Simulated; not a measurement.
# MnPt: how settings move the results, part 2 of 4

Aim, for MnPt: relax the cell with several choices of dispersion correction.

DFT PBE, scalar-relativistic, plane waves, PAW for the base; runs at other levels say so in their headings and inputs. Steps at another level of theory say so in their titles or inputs.

## Step 4: Relaxation, dispersion correction: D3(BJ)+ATM

Input file input.yaml:

```yaml
crystal:
  lattice:
    - [2.83, 0.0, 0.0]
    - [0.0, 2.83, 0.0]
    - [0.0, 0.0, 3.66]
  atoms:
    - { symbol: Mn, position: [0.0, 0.0, 0.0], spin: 4.13 }
    - { symbol: Pt, position: [0.5, 0.5, 0.5], spin: 0.42 }
basis:
  ecutwfc: 420
kpoints:
  mp_grid: { grid: [14, 14, 12] }
hamiltonian:
  xc: pbe
  dispersion: d3bjatm
scf:
  occupations: { method: gaussian, width: 0.1 }
output:
  forces: true
  stress: true
  eigenvalues: true
  populations: true
magnetization:
  spin_polarized: true
relax:
  adjacent_minimum: "off"
  f_tol: 0.01
  max_steps: 60
  cell: { stress_tol: 0.05 }
```

Started as:

```
$ dft run input.yaml --threads 1 --pin off --max-ram 2560MiB --backend cpu --events-out ev --progress --plain --runs-dir out
```

The program printed:

```text
Warning: RAYON_NUM_THREADS=1 ignored (pool sized by the plan → 1); use --threads N
Engine: dft, x86_64-unknown-linux-gnu
Pseudopotentials: kind: paw
Pseudopotential: Mn, paw, valence charge 15, recommended cutoff 420 eV (normal), Mn.paw
Pseudopotential: Pt, paw, valence charge 18, recommended cutoff 420 eV (normal), Pt.paw
Functional definition: PBE
  parameter kappa = 0.804
  parameter beta = 0.06672455060314922
  exchange = pbe_x(kappa = kappa, mu = beta*pi^2/3)
  correlation = pbe_c(beta = beta)
Crystal: 2 atoms, lattice volume = 29.313 Å³
Basis set: ecut = 420 eV, 545 PW (Γ), exchange–correlation on 40×40×50 points (8 copies of the dense FFT grid, shifted against one another)
Bands: 23, of which v1, the nominal top of the filled ones, is band 17 counted from 1 (16 counted from 0)
Symmetry: 16 space group operations
Space group: P4/mmm (ITA 123), of the structure as read, at distance tolerance 3.1e-5 Å
Magnetic group: BNS 123.339 (UNI 999), of the structure as read, at distance tolerance 3.1e-5 Å
k-points: 252 of 2352
Non-local potential: Mn, projectors of the file, l = 0: 3, l = 1: 2, l = 2: 3, l = 3: 1
Non-local potential: Pt, projectors of the file, l = 0: 3, l = 1: 2, l = 2: 2, l = 3: 1
PAW form: soft (Blöchl's): semilocal exchange-correlation on the pseudo side does not see the compensation charge
PAW one-centre angular grid: Mn, 590 points (default); XC on 64 Gauss nodes
PAW one-centre angular grid: Pt, 590 points (default); XC on 64 Gauss nodes
Initial density: superposition of atomic densities (chi_scale 0.1, normalization cell)
Starting moments: Σ|m| = 4.55 μB on 2 of 2 sites
Initial wavefunctions: pseudopotential atomic-orbital guess
Functional: x = pbe(κ = 0.804, μ = 0.2195149727645171), c = pbe(β = 0.06672455060314922)
SCF iter   1: F=—  HF=-16423.217619 eV  |F-HF|=—  |Δ(HF+E_count)|=         —  Δρ=4.14e-2 (↑3.49e-2 ↓4.14e-2)  dr2=1.86e0  dr2_m=2.95e-2  M=4.213 μB ∫|m|=4.244 μB  β_m=0.30  ethr=3.10e-3  ⟨swp⟩=4.2  Hψ=41926  notcnv=0
Mixer restart at iter 1: flushing history
preconditioner: auto → none  [metal: Δε(μ)=0.004 eV  Ē_g=9.253 eV  σ=0.100 eV  W_gap=0.02  n_scr=6 (ndim 8)  ℏωp=28.3 eV  f_vac=0.000  D(μ)=1.50/eV (n_scr^D=14)  sad-step TF]
SCF iter   2: F=—  HF=-16423.203456 eV  |F-HF|=—  |Δ(HF+E_count)|=   1.42e-2  Δρ=3.01e-2 (↑2.46e-2 ↓3.01e-2)  dr2=1.00e0  dr2_m=1.74e-2  M=4.215 μB ∫|m|=4.258 μB  β_m=0.64  ethr=3.10e-3  ⟨swp⟩=2.0  Hψ=18002  notcnv=0  defer=705
SCF iter   3: F=—  HF=-16423.448956 eV  |F-HF|=—  |Δ(HF+E_count)|=   2.46e-1  Δρ=3.37e-2 (↑3.37e-2 ↓1.47e-2)  dr2=7.18e-1  dr2_m=2.87e-2  M=4.180 μB ∫|m|=4.252 μB  β_m=0.46  ethr=3.04e-3  ⟨swp⟩=3.3  Hψ=21919  notcnv=0  defer=723
SCF iter   4: F=—  HF=-16423.339468 eV  |F-HF|=—  |Δ(HF+E_count)|=   1.09e-1  Δρ=4.58e-3 (↑4.58e-3 ↓3.30e-3)  dr2=6.89e-3  dr2_m=1.15e-3  M=4.217 μB ∫|m|=4.292 μB  β_m=0.59  ethr=2.18e-3  ⟨swp⟩=2.1  Hψ=18713  notcnv=0  defer=728
SCF iter   5: F=—  HF=-16423.348408 eV  |F-HF|=—  |Δ(HF+E_count)|=         —  Δρ=2.09e-3 (↑1.61e-3 ↓2.09e-3)  dr2=1.91e-3  dr2_m=5.03e-4  M=4.226 μB ∫|m|=4.307 μB  β_m=0.59  ethr=2.09e-5  ⟨swp⟩=2.0  Hψ=19553  notcnv=0  defer=728
Mixer restart at iter 5: flushing history
SCF iter   6: F=—  HF=-16423.351358 eV  |F-HF|=—  |Δ(HF+E_count)|=   2.95e-3  Δρ=2.20e-3 (↑2.20e-3 ↓7.89e-4)  dr2=2.58e-3  dr2_m=2.41e-4  M=4.225 μB ∫|m|=4.309 μB  β_m=0.48  ethr=5.79e-6  ⟨swp⟩=2.0  Hψ=19440  notcnv=0  defer=728
SCF iter   7: F=—  HF=-16423.350697 eV  |F-HF|=—  |Δ(HF+E_count)|=   6.62e-4  Δρ=8.65e-4 (↑8.02e-4 ↓8.65e-4)  dr2=2.95e-4  dr2_m=1.11e-4  M=4.225 μB ∫|m|=4.310 μB  β_m=0.57  ethr=5.79e-6  ⟨swp⟩=2.2  Hψ=17265  notcnv=0  defer=728
SCF iter   8: F=—  HF=-16423.351230 eV  |F-HF|=—  |Δ(HF+E_count)|=   5.33e-4  Δρ=3.97e-4 (↑3.76e-4 ↓3.97e-4)  dr2=6.58e-5  dr2_m=2.70e-5  M=4.221 μB ∫|m|=4.309 μB  β_m=0.47  ethr=8.95e-7  ⟨swp⟩=2.0  Hψ=17641  notcnv=0  defer=728
SCF iter   9: F=—  HF=-16423.351227 eV  |F-HF|=—  |Δ(HF+E_count)|=   2.67e-6  Δρ=1.72e-4 (↑1.72e-4 ↓1.40e-4)  dr2=3.02e-6  dr2_m=5.65e-6  M=4.222 μB ∫|m|=4.310 μB  β_m=0.73  ethr=1.99e-7  ⟨swp⟩=2.2  Hψ=15744  notcnv=0  defer=727
SCF iter  10: F=—  HF=-16423.351227 eV  |F-HF|=—  |Δ(HF+E_count)|=   1.41e-7  Δρ=6.01e-5 (↑6.01e-5 ↓1.12e-5)  dr2=1.19e-6  dr2_m=2.25e-7  M=4.222 μB ∫|m|=4.310 μB  β_m=0.69  ethr=9.15e-9  ⟨swp⟩=2.4  Hψ=17886  notcnv=0  defer=727
SCF iter  11: F=—  HF=-16423.351227 eV  |F-HF|=—  |Δ(HF+E_count)|=   2.12e-7  Δρ=1.38e-5 (↑1.38e-5 ↓3.04e-6)  dr2=8.18e-8  dr2_m=1.04e-8  M=4.222 μB ∫|m|=4.310 μB  β_m=0.77  ethr=3.60e-9  ⟨swp⟩=1.8  Hψ=13340  notcnv=0  defer=727
SCF iter  12: F=-16423.351227 eV  HF=-16423.351227 eV  |F-HF|=2.61e-9  |Δ(HF+E_count)|=   4.15e-9  Δρ=2.07e-6 (↑2.07e-6 ↓1.40e-6)  dr2=3.00e-9  dr2_m=5.79e-11  M=4.222 μB ∫|m|=4.310 μB  ethr=2.48e-10  ⟨swp⟩=5.4  Hψ=42203  notcnv=0
SCF 1 converged in 12 iterations: F = -16423.351227 eV  dr2 = 3.00e-9
relax step   1: F+E_penalty+E_count = -16423.35122692 eV  Δ(F+E_penalty+E_count) = +0.000e0 eV  max|allowed force component| = 1.893e-28 eV/Å  Δτ_max = 0.0000 Å  P = +0.327 GPa  Ω = 29.313 Å³  (12 SCF iters, dr2 threshold 1.00e-7 eV, accepted)
Crystal: 2 atoms, lattice volume = 29.453 Å³
Basis set: ecut = 420 eV, 575 PW (Γ), exchange–correlation on 40×40×50 points (8 copies of the dense FFT grid, shifted against one another)
Initial density: handed on by an earlier stage of this run
Starting moments: Σ|m| = 4.55 μB on 2 of 2 sites; this step starts from the density that it was given
Initial wavefunctions: those handed on with the density
iter 1 solved again at ethr=2.53e-6 eV; its pass at ethr=3.10e-3 eV (dr2=8.34e-4 eV) is discarded
SCF iter   1: F=—  HF=-16423.374516 eV  |F-HF|=—  |Δ(HF+E_count)|=         —  Δρ=4.86e-3 (↑4.86e-3 ↓4.26e-3)  dr2=8.31e-4  dr2_m=5.13e-3  M=4.329 μB ∫|m|=4.404 μB  β_m=0.65  ethr=2.53e-6  ⟨swp⟩=2.6  Hψ=75400  notcnv=0
preconditioner: auto → none  [metal: Δε(μ)=0.004 eV  Ē_g=9.228 eV  σ=0.100 eV  W_gap=0.02  n_scr=2 (ndim 8)  ℏωp=28.2 eV  f_vac=0.000  D(μ)=0.99/eV (n_scr^D=6)]
SCF iter   2: F=—  HF=-16423.375072 eV  |F-HF|=—  |Δ(HF+E_count)|=   5.56e-4  Δρ=1.85e-3 (↑1.22e-3 ↓1.85e-3)  dr2=5.47e-4  dr2_m=4.78e-4  M=4.329 μB ∫|m|=4.404 μB  β_m=0.57  ethr=2.52e-6  ⟨swp⟩=2.0  Hψ=20130  notcnv=0
SCF iter   3: F=—  HF=-16423.375644 eV  |F-HF|=—  |Δ(HF+E_count)|=   5.73e-4  Δρ=1.86e-3 (↑1.86e-3 ↓6.65e-4)  dr2=4.30e-4  dr2_m=3.84e-4  M=4.338 μB ∫|m|=4.412 μB  β_m=0.49  ethr=1.66e-6  ⟨swp⟩=2.0  Hψ=21357  notcnv=0
SCF iter   4: F=—  HF=-16423.375460 eV  |F-HF|=—  |Δ(HF+E_count)|=   1.84e-4  Δρ=2.27e-4 (↑1.76e-4 ↓2.27e-4)  dr2=6.84e-6  dr2_m=9.34e-6  M=4.337 μB ∫|m|=4.411 μB  β_m=0.74  ethr=1.30e-6  ⟨swp⟩=2.2  Hψ=16990  notcnv=0
SCF iter   5: F=—  HF=-16423.375506 eV  |F-HF|=—  |Δ(HF+E_count)|=   4.65e-5  Δρ=3.95e-5 (↑3.14e-5 ↓3.95e-5)  dr2=3.79e-7  dr2_m=2.21e-7  M=4.338 μB ∫|m|=4.412 μB  β_m=0.78  ethr=2.07e-8  ⟨swp⟩=2.1  Hψ=19164  notcnv=0
SCF iter   6: F=—  HF=-16423.375508 eV  |F-HF|=—  |Δ(HF+E_count)|=   1.66e-6  Δρ=2.21e-5 (↑1.87e-5 ↓2.21e-5)  dr2=2.82e-7  dr2_m=6.07e-8  M=4.338 μB ∫|m|=4.412 μB  β_m=0.70  ethr=1.15e-9  ⟨swp⟩=2.0  Hψ=19862  notcnv=0
SCF iter   7: F=—  HF=-16423.375508 eV  |F-HF|=—  |Δ(HF+E_count)|=   2.71e-7  Δρ=7.50e-6 (↑5.91e-6 ↓7.50e-6)  dr2=1.00e-8  dr2_m=8.72e-9  M=4.338 μB ∫|m|=4.412 μB  β_m=0.80  ethr=8.55e-10  ⟨swp⟩=2.0  Hψ=18893  notcnv=0
SCF iter   8: F=-16423.375508 eV  HF=-16423.375508 eV  |F-HF|=3.32e-8  |Δ(HF+E_count)|=   7.98e-8  Δρ=6.15e-6 (↑4.03e-6 ↓6.15e-6)  dr2=3.78e-8  dr2_m=8.73e-10  M=4.338 μB ∫|m|=4.412 μB  ethr=3.04e-11  ⟨swp⟩=2.2  Hψ=41038  notcnv=0
the search or the solves at the SCF's close seem to have found levels that the self-consistency loop had missed (the run counts 1). By its estimate they hold under 1e-12 electrons; where the run keeps them, the occupations were computed again with them
SCF 2 converged in 8 iterations: F = -16423.375508 eV  dr2 = 3.78e-8
relax step   2: F+E_penalty+E_count = -16423.37550839 eV  Δ(F+E_penalty+E_count) = -2.428e-2 eV  max|allowed force component| = 3.155e-30 eV/Å  Δτ_max = 0.0000 Å  P = +0.175 GPa  Ω = 29.453 Å³  energy of the carried Pulay correction = -8.747e-5 eV  (8 SCF iters, dr2 threshold 2.00e-7 eV, accepted)
Crystal: 2 atoms, lattice volume = 29.529 Å³
iter 1 solved again at ethr=8.74e-7 eV; its pass at ethr=3.10e-3 eV (dr2=2.89e-4 eV) is discarded
SCF iter   1: F=—  HF=-16423.378523 eV  |F-HF|=—  |Δ(HF+E_count)|=         —  Δρ=2.10e-3 (↑2.10e-3 ↓1.91e-3)  dr2=3.03e-4  dr2_m=9.34e-4  M=4.378 μB ∫|m|=4.448 μB  β_m=0.65  ethr=8.74e-7  ⟨swp⟩=3.0  Hψ=78755  notcnv=0
preconditioner: auto → none  [metal: Δε(μ)=0.019 eV  Ē_g=9.221 eV  σ=0.100 eV  W_gap=0.11  n_scr=2 (ndim 8)  ℏωp=28.2 eV  f_vac=0.000  D(μ)=0.76/eV (n_scr^D=2)]
SCF iter   2: F=—  HF=-16423.378760 eV  |F-HF|=—  |Δ(HF+E_count)|=   2.37e-4  Δρ=8.62e-4 (↑4.66e-4 ↓8.62e-4)  dr2=1.66e-4  dr2_m=7.44e-5  M=4.378 μB ∫|m|=4.447 μB  β_m=0.54  ethr=8.74e-7  ⟨swp⟩=2.0  Hψ=17516  notcnv=0
SCF iter   3: F=—  HF=-16423.378867 eV  |F-HF|=—  |Δ(HF+E_count)|=   1.07e-4  Δρ=7.58e-4 (↑7.58e-4 ↓4.02e-4)  dr2=5.32e-5  dr2_m=7.97e-5  M=4.380 μB ∫|m|=4.450 μB  β_m=0.55  ethr=5.02e-7  ⟨swp⟩=2.0  Hψ=19253  notcnv=0
SCF iter   4: F=—  HF=-16423.378868 eV  |F-HF|=—  |Δ(HF+E_count)|=   5.05e-7  Δρ=8.72e-5 (↑6.15e-5 ↓8.72e-5)  dr2=1.68e-6  dr2_m=1.20e-6  M=4.380 μB ∫|m|=4.449 μB  β_m=0.74  ethr=1.61e-7  ⟨swp⟩=2.0  Hψ=16889  notcnv=0
SCF iter   5: F=—  HF=-16423.378875 eV  |F-HF|=—  |Δ(HF+E_count)|=   7.42e-6  Δρ=3.90e-5 (↑1.79e-5 ↓3.90e-5)  dr2=3.85e-7  dr2_m=2.00e-7  M=4.380 μB ∫|m|=4.450 μB  β_m=0.83  ethr=5.10e-9  ⟨swp⟩=2.0  Hψ=19432  notcnv=0
SCF iter   6: F=—  HF=-16423.378877 eV  |F-HF|=—  |Δ(HF+E_count)|=   1.65e-6  Δρ=9.79e-6 (↑9.79e-6 ↓9.33e-6)  dr2=6.24e-8  dr2_m=6.84e-9  M=4.381 μB ∫|m|=4.450 μB  β_m=0.77  ethr=1.17e-9  ⟨swp⟩=2.0  Hψ=19121  notcnv=0
SCF iter   7: F=—  HF=-16423.378877 eV  |F-HF|=—  |Δ(HF+E_count)|=   7.23e-8  Δρ=5.75e-6 (↑4.24e-6 ↓5.75e-6)  dr2=1.53e-8  dr2_m=4.34e-9  M=4.381 μB ∫|m|=4.450 μB  β_m=0.77  ethr=1.89e-10  ⟨swp⟩=2.0  Hψ=19255  notcnv=0
SCF iter   8: F=-16423.378877 eV  HF=-16423.378877 eV  |F-HF|=1.40e-8  |Δ(HF+E_count)|=   4.00e-8  Δρ=4.31e-6 (↑2.38e-6 ↓4.31e-6)  dr2=1.66e-8  dr2_m=6.09e-10  M=4.381 μB ∫|m|=4.450 μB  ethr=4.64e-11  ⟨swp⟩=2.8  Hψ=47324  notcnv=0
SCF 3 converged in 8 iterations: F = -16423.378877 eV  dr2 = 1.66e-8
relax step   3: F+E_penalty+E_count = -16423.37887673 eV  Δ(F+E_penalty+E_count) = -3.368e-3 eV  max|allowed force component| = 2.035e-28 eV/Å  Δτ_max = 0.0000 Å  P = +0.027 GPa  Ω = 29.529 Å³  energy of the carried Pulay correction = -1.347e-4 eV  (8 SCF iters, dr2 threshold 2.00e-7 eV, accepted)
Basis set: ecut = 420 eV, 575 PW (Γ), exchange–correlation on 40×40×48 points (8 copies of the dense FFT grid, shifted against one another)
Initial wavefunctions: pseudopotential atomic-orbital guess (no wavefunctions were taken with the density)
iter 1 solved again at ethr=9.14e-9 eV; its pass at ethr=3.10e-3 eV (dr2=3.02e-6 eV) is discarded
SCF iter   1: F=—  HF=-16423.378976 eV  |F-HF|=—  |Δ(HF+E_count)|=         —  Δρ=7.27e-5 (↑6.48e-5 ↓7.27e-5)  dr2=7.59e-7  dr2_m=1.31e-7  M=4.381 μB ∫|m|=4.450 μB  β_m=0.65  ethr=9.14e-9  ⟨swp⟩=3.2  Hψ=78294  notcnv=0
preconditioner: auto → none  [metal: Δε(μ)=0.021 eV  Ē_g=9.225 eV  σ=0.100 eV  W_gap=0.12  n_scr=2 (ndim 8)  ℏωp=28.2 eV  f_vac=0.000  D(μ)=0.74/eV (n_scr^D=2)]
SCF iter   2: F=—  HF=-16423.378978 eV  |F-HF|=—  |Δ(HF+E_count)|=   2.65e-6  Δρ=2.67e-5 (↑2.67e-5 ↓2.18e-5)  dr2=1.15e-7  dr2_m=4.32e-8  M=4.381 μB ∫|m|=4.450 μB  β_m=0.53  ethr=2.30e-9  ⟨swp⟩=2.7  Hψ=19019  notcnv=0
SCF iter   3: F=—  HF=-16423.378979 eV  |F-HF|=—  |Δ(HF+E_count)|=   3.57e-7  Δρ=1.43e-5 (↑1.43e-5 ↓1.06e-5)  dr2=3.85e-8  dr2_m=9.14e-9  M=4.381 μB ∫|m|=4.450 μB  β_m=0.49  ethr=3.47e-10  ⟨swp⟩=2.0  Hψ=19334  notcnv=0
SCF iter   4: F=—  HF=-16423.378979 eV  |F-HF|=—  |Δ(HF+E_count)|=   8.27e-8  Δρ=3.28e-6 (↑2.80e-6 ↓3.28e-6)  dr2=3.47e-9  dr2_m=5.11e-10  M=4.381 μB ∫|m|=4.450 μB  β_m=0.68  ethr=1.17e-10  ⟨swp⟩=2.4  Hψ=17901  notcnv=0
SCF iter   5: F=—  HF=-16423.378979 eV  |F-HF|=—  |Δ(HF+E_count)|=   1.90e-8  Δρ=1.31e-6 (↑1.08e-6 ↓1.31e-6)  dr2=4.40e-10  dr2_m=2.44e-10  M=4.381 μB ∫|m|=4.450 μB  β_m=0.82  ethr=1.05e-11  ⟨swp⟩=2.0  Hψ=16895  notcnv=0
SCF iter   6: F=—  HF=-16423.378979 eV  |F-HF|=—  |Δ(HF+E_count)|=   7.35e-8  Δρ=9.47e-7 (↑7.15e-7 ↓9.47e-7)  dr2=4.23e-10  dr2_m=1.16e-10  M=4.381 μB ∫|m|=4.450 μB  β_m=0.80  ethr=1.33e-12  ⟨swp⟩=2.0  Hψ=19737  notcnv=0
SCF iter   7: F=—  HF=-16423.378979 eV  |F-HF|=—  |Δ(HF+E_count)|=  6.29e-10  Δρ=2.40e-7 (↑2.40e-7 ↓7.61e-8)  dr2=1.97e-11  dr2_m=3.58e-12  M=4.381 μB ∫|m|=4.450 μB  β_m=0.77  ethr=1.28e-12  ⟨swp⟩=2.2  Hψ=18505  notcnv=0
SCF iter   8: F=-16423.378979 eV  HF=-16423.378979 eV  |F-HF|=7.28e-12  |Δ(HF+E_count)|=  1.46e-11  Δρ=9.43e-8 (↑9.43e-8 ↓6.49e-8)  dr2=5.62e-12  dr2_m=4.51e-13  M=4.381 μB ∫|m|=4.450 μB  ethr=1.00e-12  ⟨swp⟩=4.0  Hψ=46323  notcnv=0
SCF 4 converged in 8 iterations: F = -16423.378979 eV  dr2 = 5.62e-12
relax step   4: F+E_penalty+E_count = -16423.37897869 eV  Δ(F+E_penalty+E_count) = -1.020e-4 eV  max|allowed force component| = 2.043e-28 eV/Å  Δτ_max = 0.0000 Å  P = +0.027 GPa  Ω = 29.529 Å³  stress off target by 4.76e-2 GPa  SCF on the basis re-selected at this cell (its energy is not comparable with the rows above)  (8 SCF iters)
basis re-selected at this cell: Δ(F+E_penalty+E_count) = -1.020e-4 eV, ΔP = -0.001 GPa vs the last step (what re-selecting the basis moved, of the pressure what is left beyond the Pulay correction that the steps carried, after the strain that the cell walked since its last selection, with what the two solves' SCF thresholds leave and, on support functions, any second-order correction that the steps lacked; it is no measure of the basis error at this ecutwfc). The dense FFT grid was sized anew with the basis: this SCF ran on 20×20×24 points, the steps before it on 20×20×25, so part of this shift can come from that change (see relax.cell in the input reference). This SCF's stress stands 4.76e-2 GPa from its target on what of the cell is left free (relax.cell.stress_tol is 5.00e-2 GPa) and its largest allowed force component is 2.04e-28 eV/Å (relax.f_tol is 1.00e-2 eV/Å): within both
SCF converged after 8 iterations
Magnetization: 4.3806 μB (18.6903 up, 14.3097 down)
Absolute magnetization: 4.4506 μB (∫|ρ↑−ρ↓|, with the PAW one-centre terms)
Spin contamination: 0.0792 ħ² per cell (⟨S²⟩ above its minimum at these occupations)
Per-site moments (μB) at R_I (Å): [(3.8311467821591827, 1.1125378989796384), (0.4414309086447995, 1.1125378989796384)]
Free energy (F): -16423.378979 eV
Harris-Foulkes:  -16423.378979 eV  (|F-HF|=7.28e-12)
Internal energy: -16423.375292 eV  (E = F + TS)
E sigma→0 (E₀):  -16423.377135 eV
Entropy (-TS):   -0.003686 eV (-1.843 meV/atom)
Fermi energy:    19.390788 eV
--- Per-component energies (eV) ---
  E_band       = -375.050362
  E_kinetic    = 939.242919
  E_local      = -3359.841109  (includes V_loc(G=0)·N_el)
  E_nonlocal   = 447.163358
  E_hartree    = 1319.225614
  E_xc         = -374.867514
  E_vxc        = -447.498763  (∫ρ·V_xc dr)
  E_paw        = -10757.698918  (= ΣΔE_a)
  E_vpaw       = -592.568329  (= ΣTr[D̂ρ^β])
  E_aug_tail   = 0.000182  (compensation charges beyond the density's cutoff)
  E_ewald      = -4635.718824
  E_disp       = -0.880999  (pairwise vdW)
  E_smearing   = -0.003686  (= −TS)
  E_closure    = 0.000000  (closes the sum)
  Σ components = -16423.378979   (vs F -16423.378979, Δ=0.00e0)
--- Forces (eV/Å), atoms counted from 1 ---
  atom   1  Mn    -0.00000000     0.00000000     0.00000000
  atom   2  Pt     0.00000000     0.00000000    -0.00000000
  max |Σ_I F_I| component: 3.74e-28 eV/Å
--- Stress (GPa, compression-positive) ---
        0.016126      -0.000000      -0.000000
       -0.000000       0.016126      -0.000000
       -0.000000      -0.000000       0.047620
  P = ⅓ Tr σ = 0.0266 GPa (0.266 kbar)
--- Band table (eV; the first three rows and the last of 504) ---
  k-point 0 ↑: bands = ["-79.2270", "-61.7798", "-33.4441", "-33.4347", "-33.4347", "-30.4977", "-30.4877", "-30.4877", "9.9914", "13.3101", "13.4054", "15.8845", "15.8845", "16.8899", "16.9705", "18.0146", "18.8026", "19.1012", "19.1012", "23.3158", "28.7258", "28.7258", "30.8433"]
  k-point 1 ↑: bands = ["-79.2270", "-61.7798", "-33.4446", "-33.4344", "-33.4344", "-30.4990", "-30.4880", "-30.4880", "10.0945", "13.3588", "13.4457", "15.9109", "15.9109", "16.9098", "16.9192", "17.9897", "18.7666", "18.9915", "18.9915", "22.7837", "28.9534", "28.9534", "31.4938"]
  k-point 2 ↑: bands = ["-79.2269", "-61.7797", "-33.4460", "-33.4336", "-33.4336", "-30.5028", "-30.4887", "-30.4887", "10.3964", "13.4943", "13.5630", "15.9912", "15.9912", "16.7370", "17.0055", "17.9159", "18.6619", "18.6962", "18.6962", "21.5690", "29.5985", "29.5985", "33.0297"]
  k-point 251 ↓: bands = ["-78.9403", "-57.5757", "-33.2211", "-33.2211", "-33.1111", "-26.4553", "-26.4553", "-26.3991", "14.1738", "14.8432", "14.8432", "18.0044", "18.1099", "18.4887", "18.4887", "19.4273", "21.6084", "22.2659", "25.6993", "27.1561", "27.1561", "28.1043", "28.3239"]
--- Relaxed structure (3 steps of the walk, 3 accepted, 1 SCFs on fresh bases) ---
  F+E_penalty+E_count = -16423.37897869 eV   max|allowed force component| = 2.043e-28 eV/Å   (the final SCF, on the basis selected at the relaxed cell)
  cell:  # Å, volume = 29.5291 Å³
    - [2.9098969612107326, 0.0, 0.0]
    - [3.535403042582819e-34, 2.9098969612107326, 0.0]
    - [0.0, 0.0, 3.4873433829511464]
  atoms:
    - { symbol: Mn, position: [-3.4040322628476357e-34, 6.805406163912493e-35, 0.0] }
    - { symbol: Pt, position: [0.49999999999999994, 0.49999999999999994, 0.5] }
--- Löwdin populations: 2 sites ---
  site symbol       q [e]    m [muB]
     0     Mn     14.4997     4.0119
     1     Pt     18.1292     0.4166
  spilling = 0.011243 (of n_electrons = 33.000000)
```

Run time: 87 s. Hardware: 1 thread of Intel Xeon at 2.70GHz, shared host; peak memory 0.59 GiB.

Relaxation path:

```csv
step,energy from step 1 (eV/cell),largest force component (eV/Å),pressure (GPa),volume (Å³)
1,0.0000,0.0000,0.33,29.31
2,-0.0243,0.0000,0.17,29.45
3,-0.0276,0.0000,0.03,29.53
4,-0.0278,0.0000,0.03,29.53
```

Step 1 is the start. Step 4 repeats the geometry before it on a plane-wave basis chosen anew for that cell, so its energy need not be comparable with the rows above.

|  | before | after | change |
| --- | --- | --- | --- |
| a (Å) | 2.830 | 2.910 | +2.8 % |
| b (Å) | 2.830 | 2.910 | +2.8 % |
| c (Å) | 3.660 | 3.487 | -4.7 % |
| volume (Å³/atom) | 14.66 | 14.76 | +0.7 % |
| shortest distance (Å) | 2.712 | 2.697 | -0.5 % |
| space group (0.01 Å) | P4/mmm | P4/mmm | same |

The run keeps the 16 symmetry operations of the start, so it could not have lowered the symmetry.

This run gives -8211.6886 eV/atom at zero smearing, volume 14.76 Å³/atom and no gap on the mesh. Site moments in spheres: Mn +3.83, Pt +0.44 μB; cell moment 4.38 μB.

[end of part 2 of 4]
